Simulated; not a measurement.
# Ga: a listed cell, distorted in several ways, part 2 of 2

How do energy, forces, pressure and gap of Ga change under moves of single atoms, further strains and shifts, swapped elements, distortions that keep the symmetry? Each case is one self-consistent run.

DFT PBE, scalar-relativistic, plane waves, PAW.

## 7. Substitution of an element, cell strained: Ga → Sc, first probe

Against the listed cell: Sc takes all sites of Ga, and lengths are scaled by 1.236 as a first guess of the size; strain xx, yy, zz, yz, xz, xy = -5.6, -2.8, -2.5, +0.0, +0.0, +0.0 %; atoms moved by 0.10 Å root mean square, at most 0.10 Å.

The input, input.yaml:

```yaml
crystal:
  lattice:
    - [1.6913888689, -4.8839175738, 0.0]
    - [1.6913888689, 4.8839175738, 0.0]
    - [0.0, 0.0, 3.8219761866]
  atoms:
    - { symbol: Sc, position: [0.879300123, 0.120699877, 0.25] }
    - { symbol: Sc, position: [0.120699877, 0.879300123, 0.75] }
basis:
  ecutwfc: 420
kpoints:
  mp_grid: { grid: [6, 6, 6] }
hamiltonian:
  xc: pbe
scf:
  occupations: { method: gaussian, width: 0.1 }
output:
  forces: true
  stress: true
  eigenvalues: true
```

Launch:

```console
dft run input.yaml --threads 1 --pin off --max-ram 1331MiB --backend cpu --events-out ev --progress --plain --runs-dir out
```

The program printed (excerpt; [...] marks lines left out):

```text
Warning: RAYON_NUM_THREADS=1 ignored (pool sized by the plan → 1); use --threads N
[...]
Pseudopotentials: kind: paw
Pseudopotential: Sc, paw, valence charge 11, recommended cutoff 420 eV (normal), Sc.paw
Functional definition: PBE
[...]
Crystal: 2 atoms, lattice volume = 63.144 Å³
Basis set: ecut = 420 eV, 1253 PW (Γ), exchange–correlation on 72×72×54 points (8 copies of the dense FFT grid, shifted against one another)
Bands: 15, of which v1, the nominal top of the filled ones, is band 11 counted from 1 (10 counted from 0)
Symmetry: 8 space group operations
Space group: Cmcm (ITA 63), of the structure as read, at distance tolerance 4.0e-5 Å
k-points: 52 of 216
[...]
SCF iter   1: F=—  HF=-4270.464625 eV  |F-HF|=—  |Δ(HF+E_count)|=         —  Δρ=3.11e-3  dr2=3.55e-3  ethr=1.77e-3  ⟨swp⟩=3.0  Hψ=3144  notcnv=0
[...]
SCF iter   6: F=-4270.464493 eV  HF=-4270.464493 eV  |F-HF|=1.22e-9  |Δ(HF+E_count)|=   1.38e-8  Δρ=4.20e-6  dr2=1.29e-8  ethr=4.55e-10  ⟨swp⟩=3.0  Hψ=2184  notcnv=0
[...]
SCF converged after 6 iterations
Free energy (F): -4270.464493 eV
[...]
E sigma→0 (E₀):  -4270.449394 eV
Entropy (-TS):   -0.030199 eV (-15.099 meV/atom)
Fermi energy:    6.739299 eV
[...]
--- Forces (eV/Å), atoms counted from 1 ---
  atom   1  Sc     0.00000000     1.35202139     0.00000000
  atom   2  Sc     0.00000000    -1.35202139     0.00000000
[...]
--- Stress (GPa, compression-positive) ---
       -7.581696       0.000000       0.000000
        0.000000      -3.151378       0.000000
        0.000000       0.000000      -8.662819
  P = ⅓ Tr σ = -6.4653 GPa (-64.653 kbar)
--- Band table (eV; the first three rows and the last of 52) ---
  k-point 0: bands = ["-43.3334", "-43.2764", "-22.0673", "-21.9682", "-21.8346", "-21.8181", "-21.8065", "-21.7800", "2.1509", "5.6030", "6.8020", "7.0661", "7.1014", "8.4184", "8.7606"]
[...]
```

Run time: 1.8 s. Hardware: 1 thread of an x86-64 CPU, shared host; peak memory 0.41 GiB.

## 8. Substitution of an element, cell strained: Ga → Sc

Edit input.yaml of step 7 so:

```diff
@@ -11,3 +11,3 @@
 kpoints:
-  mp_grid: { grid: [6, 6, 6] }
+  mp_grid: { grid: [14, 14, 12] }
 hamiltonian:
```

Launch:

```console
dft run input.yaml --threads 1 --pin off --max-ram 1331MiB --backend cpu --events-out ev --progress --plain --runs-dir out
```

The program printed (excerpt; [...] marks lines left out):

```text
Warning: RAYON_NUM_THREADS=1 ignored (pool sized by the plan → 1); use --threads N
[...]
[... 3 set-up lines as earlier in the session ...]
[...]
Crystal: 2 atoms, lattice volume = 63.144 Å³
Basis set: ecut = 420 eV, 1253 PW (Γ), exchange–correlation on 72×72×54 points (8 copies of the dense FFT grid, shifted against one another)
Bands: 15, of which v1, the nominal top of the filled ones, is band 11 counted from 1 (10 counted from 0)
[... 2 set-up lines as earlier in the session ...]
k-points: 399 of 2352
[...]
SCF iter   1: F=—  HF=-4270.463103 eV  |F-HF|=—  |Δ(HF+E_count)|=         —  Δρ=2.91e-3  dr2=3.42e-3  ethr=1.77e-3  ⟨swp⟩=3.0  Hψ=23987  notcnv=0
[...]
SCF iter   6: F=-4270.463040 eV  HF=-4270.463040 eV  |F-HF|=2.70e-9  |Δ(HF+E_count)|=   1.52e-8  Δρ=3.92e-6  dr2=1.12e-8  ethr=4.55e-10  ⟨swp⟩=3.1  Hψ=16901  notcnv=0
[...]
SCF converged after 6 iterations
Free energy (F): -4270.463040 eV
[...]
E sigma→0 (E₀):  -4270.447663 eV
Entropy (-TS):   -0.030754 eV (-15.377 meV/atom)
Fermi energy:    6.737567 eV
[...]
--- Forces (eV/Å), atoms counted from 1 ---
  atom   1  Sc     0.00000000     1.35550574     0.00000000
  atom   2  Sc     0.00000000    -1.35550574     0.00000000
[...]
--- Stress (GPa, compression-positive) ---
       -7.707712       0.000000       0.000000
        0.000000      -3.080935       0.000000
        0.000000       0.000000      -8.580848
  P = ⅓ Tr σ = -6.4565 GPa (-64.565 kbar)
--- Band table (eV; the first three rows and the last of 399) ---
  k-point 0: bands = ["-43.3336", "-43.2766", "-22.0665", "-21.9653", "-21.8389", "-21.8224", "-21.8035", "-21.7791", "2.1509", "5.6045", "6.8006", "7.0677", "7.0992", "8.4188", "8.7581"]
[...]
```

Run time: 13 s. Hardware: 1 thread of an x86-64 CPU, shared host; peak memory 0.65 GiB.

## 9. A distortion that keeps the symmetry

What differs from the listed cell: strain xx, yy, zz, yz, xz, xy = -2.9, -0.8, +1.1, +0.0, +0.0, +0.0 %; atoms moved by 0.06 Å root mean square, at most 0.06 Å.

The input, input.yaml:

```yaml
crystal:
  lattice:
    - [1.408298, -4.0319922, 0.0]
    - [1.408298, 4.0319922, 0.0]
    - [0.0, 0.0, 3.2036337]
  atoms:
    - { symbol: Ga, position: [0.8743800738, 0.1256199262, 0.25] }
    - { symbol: Ga, position: [0.1256199262, 0.8743800738, 0.75] }
basis:
  ecutwfc: 420
kpoints:
  mp_grid: { grid: [16, 16, 14] }
hamiltonian:
  xc: pbe
scf:
  occupations: { method: gaussian, width: 0.1 }
output:
  forces: true
  stress: true
  eigenvalues: true
```

Launch:

```console
dft run input.yaml --threads 1 --pin off --max-ram 1331MiB --backend cpu --events-out ev --progress --plain --runs-dir out
```

The program printed (excerpt; [...] marks lines left out):

```text
Warning: RAYON_NUM_THREADS=1 ignored (pool sized by the plan → 1); use --threads N
[...]
[... 3 set-up lines as earlier in the session ...]
[...]
Crystal: 2 atoms, lattice volume = 36.382 Å³
Basis set: ecut = 420 eV, 707 PW (Γ), exchange–correlation on 60×60×48 points (8 copies of the dense FFT grid, shifted against one another)
Bands: 17, of which v1, the nominal top of the filled ones, is band 13 counted from 1 (12 counted from 0)
[... 1 set-up line as earlier in the session ...]
Space group: Cmcm (ITA 63), of the structure as read, at distance tolerance 3.3e-5 Å
k-points: 584 of 3584
[...]
SCF iter   1: F=—  HF=-7565.930065 eV  |F-HF|=—  |Δ(HF+E_count)|=         —  Δρ=1.21e-3  dr2=7.55e-4  ethr=1.77e-3  ⟨swp⟩=5.1  Hψ=46171  notcnv=0
[...]
SCF iter   7: F=-7565.929482 eV  HF=-7565.929482 eV  |F-HF|=3.37e-11  |Δ(HF+E_count)|=   5.48e-8  Δρ=2.49e-6  dr2=2.27e-9  ethr=3.06e-10  ⟨swp⟩=4.1  Hψ=35779  notcnv=0
[...]
SCF converged after 7 iterations
Free energy (F): -7565.929482 eV
[...]
E sigma→0 (E₀):  -7565.927240 eV
Entropy (-TS):   -0.004484 eV (-2.242 meV/atom)
Fermi energy:    10.228122 eV
[...]
--- Forces (eV/Å), atoms counted from 1 ---
  atom   1  Ga     0.00000000     0.74089247     0.00000000
  atom   2  Ga     0.00000000    -0.74089247     0.00000000
[...]
--- Stress (GPa, compression-positive) ---
       -0.087729       0.000000       0.000000
        0.000000       5.576707       0.000000
        0.000000       0.000000       5.578417
  P = ⅓ Tr σ = 3.6891 GPa (36.891 kbar)
--- Band table (eV; the first three rows and the last of 584) ---
  k-point 0: bands = ["-5.0184", "-5.0048", "-4.9527", "-4.8818", "-4.6452", "-4.6376", "-4.6304", "-4.6276", "-4.5954", "-4.4253", "-1.2048", "7.8395", "8.6142", "12.6358", "16.3991", "19.3325", "19.4593"]
[...]
```

Wall time 16 s (1 thread of an x86-64 CPU, shared host); peak memory 0.63 GiB.

## 10. A distortion that keeps the symmetry

Against the listed cell: strain xx, yy, zz, yz, xz, xy = +3.6, +2.2, +5.9, +0.0, +0.0, +0.0 %; atoms moved by 0.25 Å root mean square, at most 0.25 Å.

The input, input.yaml:

```yaml
crystal:
  lattice:
    - [1.5020115, -4.1547552, 0.0]
    - [1.5020115, 4.1547552, 0.0]
    - [0.0, 0.0, 3.3569349]
  atoms:
    - { symbol: Ga, position: [0.8977503075, 0.1022496925, 0.25] }
    - { symbol: Ga, position: [0.1022496925, 0.8977503075, 0.75] }
basis:
  ecutwfc: 420
kpoints:
  mp_grid: { grid: [16, 16, 14] }
hamiltonian:
  xc: pbe
scf:
  occupations: { method: gaussian, width: 0.1 }
output:
  forces: true
  stress: true
  eigenvalues: true
  populations: true
```

Launch:

```console
dft run input.yaml --threads 1 --pin off --max-ram 1331MiB --backend cpu --events-out ev --progress --plain --runs-dir out
```

The program printed (excerpt; [...] marks lines left out):

```text
Warning: RAYON_NUM_THREADS=1 ignored (pool sized by the plan → 1); use --threads N
[...]
[... 3 set-up lines as earlier in the session ...]
[...]
Crystal: 2 atoms, lattice volume = 41.898 Å³
Basis set: ecut = 420 eV, 835 PW (Γ), exchange–correlation on 60×60×48 points (8 copies of the dense FFT grid, shifted against one another)
Bands: 17, of which v1, the nominal top of the filled ones, is band 13 counted from 1 (12 counted from 0)
[... 2 set-up lines as earlier in the session ...]
k-points: 584 of 3584
[...]
SCF iter   1: F=—  HF=-7565.376436 eV  |F-HF|=—  |Δ(HF+E_count)|=         —  Δρ=1.32e-3  dr2=7.29e-4  ethr=1.77e-3  ⟨swp⟩=5.3  Hψ=46059  notcnv=0
[...]
SCF iter   6: F=-7565.376305 eV  HF=-7565.376305 eV  |F-HF|=6.94e-8  |Δ(HF+E_count)|=   3.42e-7  Δρ=1.57e-5  dr2=8.90e-8  ethr=3.85e-10  ⟨swp⟩=3.7  Hψ=45616  notcnv=0
[...]
SCF converged after 6 iterations
Free energy (F): -7565.376305 eV
[...]
E sigma→0 (E₀):  -7565.374401 eV
Entropy (-TS):   -0.003808 eV (-1.904 meV/atom)
Fermi energy:    8.275352 eV
[...]
--- Forces (eV/Å), atoms counted from 1 ---
  atom   1  Ga     0.00000000     2.33663324     0.00000000
  atom   2  Ga     0.00000000    -2.33663324     0.00000000
[...]
--- Stress (GPa, compression-positive) ---
       -5.679517       0.000000       0.000000
        0.000000       7.300020       0.000000
        0.000000       0.000000       9.712032
  P = ⅓ Tr σ = 3.7775 GPa (37.775 kbar)
--- Band table (eV; the first three rows and the last of 584) ---
  k-point 0: bands = ["-7.0794", "-6.9503", "-6.8994", "-6.6508", "-6.6455", "-6.6251", "-6.5045", "-6.4831", "-6.4249", "-6.2606", "-2.3061", "6.7242", "6.8085", "10.2599", "13.9712", "15.0031", "17.2796"]
[...]
--- Löwdin populations: 2 sites ---
  site symbol       q [e]
     0     Ga     12.9812
     1     Ga     12.9812
  spilling = 0.001444 (of n_electrons = 26.000000)
```

Run time: 18 s. Hardware: 1 thread of an x86-64 CPU, shared host; peak memory 0.63 GiB.

Per atom:

| atom | Löwdin electrons |
| --- | --- |
| Ga1 | 12.98 |
| Ga2 | 12.98 |

## 11. Results

The summary covers parts 1 to 2.

```
step                                                case  energy (meV/atom)  pressure (GPa)  largest force (eV/Å)  gap on the mesh (eV)
   2                             a single atom displaced               +0.0             1.9                  0.28                  0.00
   3                                      one atom moved               -5.6             1.7                  0.11                  0.00
   4                a distortion that keeps the symmetry             +51.8*            -3.3                  0.58                  0.00
   5                          a change within a subgroup              +32.8             5.0                  0.51                  0.00
   6                      a distortion of lower symmetry             +290.3             3.3                  2.32                  0.00
   8  substitution of an element, cell strained: Ga → Sc                n/a            -6.5                  1.36                  0.00
   9                a distortion that keeps the symmetry             +21.7*             3.7                  0.74                  0.00
  10                a distortion that keeps the symmetry            +298.1*             3.8                  2.34                  0.00
```

Energies are counted from step 2, with the smearing taken to zero; a star marks another k mesh, which can shift energies by itself, so starred rows don't rank against the others. Other atoms or functionals have another zero of energy (n/a). A gap of 0.00 means none on the mesh at this level.

In words: Among the distorted cells of the listed formula and level the largest force, 2.34 eV/Å, comes in step 10, shared by 2 atoms. The distorted cells of the listed formula and level show no gap on the mesh.
